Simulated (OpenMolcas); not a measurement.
**HF/pcseg-0 run of AsF3 (arsenic trifluoride)**

What is the energy change on altering one bond length of AsF3 (arsenic trifluoride) at HF/pcseg-0? 

The calculation is run with OpenMolcas 26.06.

**Experimental background.**

From NIST CCCBDB, for the gas: dipole moment 2.59 D.

The runs below are set against these values where they give the same quantity.

## (1) The structure to begin with

AsF3 has 4 atoms, charge 0, and is taken as a singlet. As SMILES, `F[As](F)F`. Geometry: relaxed at PBE0-D4/def2-TZVP.

Bond lengths: F1–As2 1.715 Å, As2–F3 1.715 Å, As2–F4 1.715 Å. Angles: F1–As2–F3 95.9°, F1–As2–F4 95.9°, F3–As2–F4 95.9°.

## (2) A single-point energy at HF/pcseg-0

File job.inp:

```
* AsF3 Hartree-Fock
>>> EXPORT MOLCAS_PRINT=2
&GATEWAY
BasLib
$CurrDir
Coord
4
bohr
F     -0.84257219     0.74755676     2.57503530
As    -0.87295898    -0.86405837    -0.23740629
F      2.27517356    -1.63637054    -0.21304772
F     -0.55966129     1.75287216    -2.12458129
Basis
pcseg-0
Group
NoSym
&SEWARD
&SCF
PrOrbitals
0
```

The basis set pcseg-0 is read from a file made from the Basis Set Exchange's data (not shown).

Launch:

```console
export MOLCAS_MEM=1860
pymolcas job.inp > job.log
```

The program printed:

```text
--- Start Module: gateway ---
[...]
--- Stop Module: gateway /rc=_RC_ALL_IS_WELL_ ---
--- Start Module: seward ---
[...]
      Basis functions           49
--- Stop Module: seward /rc=_RC_ALL_IS_WELL_ ---
--- Start Module: scf ---
[...]
       Convergence after  10 Iterations
[...]
::    Total SCF energy                              -2528.8867107361
[...]
      Total spin, S                                     0.0000000000
[...]
      Total electronic charge=   60.000000
      Total            charge=   -0.000000
[...]
      Dipole Moment (debye):
      Origin of the operator (angstrom)=   -0.1958   -0.1938   -0.0533
                   X= -2.5361E+00               Y= -2.5103E+00               Z= -6.8977E-01           Total=  3.6344E+00
      Quadrupole Moment (debye*angstrom):
[...]
--- Stop Module: scf /rc=_RC_ALL_IS_WELL_ ---
[...]
```

It took 2 s on 1 thread of Arm Neoverse V1, shared host; peak memory 0.38 GiB.

## (3) The distorted shape

File job.inp:

```
&GATEWAY
 BASLIB=$CurrDir
 COORD
 4
 bohr
 F     -0.87390007     0.48588449     2.76373769
 As    -0.90428686    -1.12573064    -0.04870391
 F      2.24384568    -1.89804281    -0.02434534
 F     -0.55966129     1.75287216    -2.12458129
 BASIS=pcseg-0
 GROUP=NoSym

&SEWARD

&SCF
 PRORBITALS=0
```

The basis set pcseg-0 is read from a file made from the Basis Set Exchange's data (not shown).

Launch:

```console
export MOLCAS_MEM=1860
pymolcas job.inp > job.log
```

The program printed:

```text
--- Start Module: gateway ---
[...]
--- Stop Module: gateway /rc=_RC_ALL_IS_WELL_ ---
--- Start Module: seward ---
[...]
      Basis functions           49
--- Stop Module: seward /rc=_RC_ALL_IS_WELL_ ---
--- Start Module: scf ---
[...]
       Convergence after  11 Iterations
[...]
::    Total SCF energy                              -2528.8742133640
[...]
      Total spin, S                                     0.0000000000
[...]
      Total electronic charge=   60.000000
      Total            charge=   -0.000000
[...]
      Dipole Moment (debye):
      Origin of the operator (angstrom)=   -0.2100   -0.3124    0.0322
                   X= -2.5765E+00               Y= -3.1334E+00               Z= -2.0222E-01           Total=  4.0617E+00
      Quadrupole Moment (debye*angstrom):
[...]
--- Stop Module: scf /rc=_RC_ALL_IS_WELL_ ---
[...]
```

It took 2 s on 1 thread of Arm Neoverse V1, shared host; peak memory 0.38 GiB.

## (4) What came out

Level: HF/pcseg-0.

| quantity | value |
| --- | --- |
| first shape: total energy | -2528.88671 Eh |
| first shape: dipole moment | 3.63 D |
| first shape: HOMO energy | -13.40 eV |
| first shape: LUMO energy | 2.82 eV |
| first shape: HOMO–LUMO gap | 16.22 eV |
| distorted shape: total energy | -2528.87421 Eh |
| distorted shape: dipole moment | 4.06 D |
| distorted shape: HOMO energy | -13.54 eV |
| distorted shape: LUMO energy | 2.00 eV |
| distorted shape: HOMO–LUMO gap | 15.55 eV |
| energy change with the As2–F4 bond stretched from 1.715 to 1.887 Å | 0.340 eV |

In words: With the As2–F4 bond stretched from 1.715 to 1.887 Å the energy rises by 0.34 eV (32.8 kJ/mol). The first shape isn't relaxed at this level, so the change isn't measured from a minimum. The measured dipole moment is 2.59 D (NIST CCCBDB); the computed value is 1.04 D (40 %) too high. Mulliken charges (distorted shape) run from -0.60 on F1 to +1.79 on As2; they depend strongly on the basis.
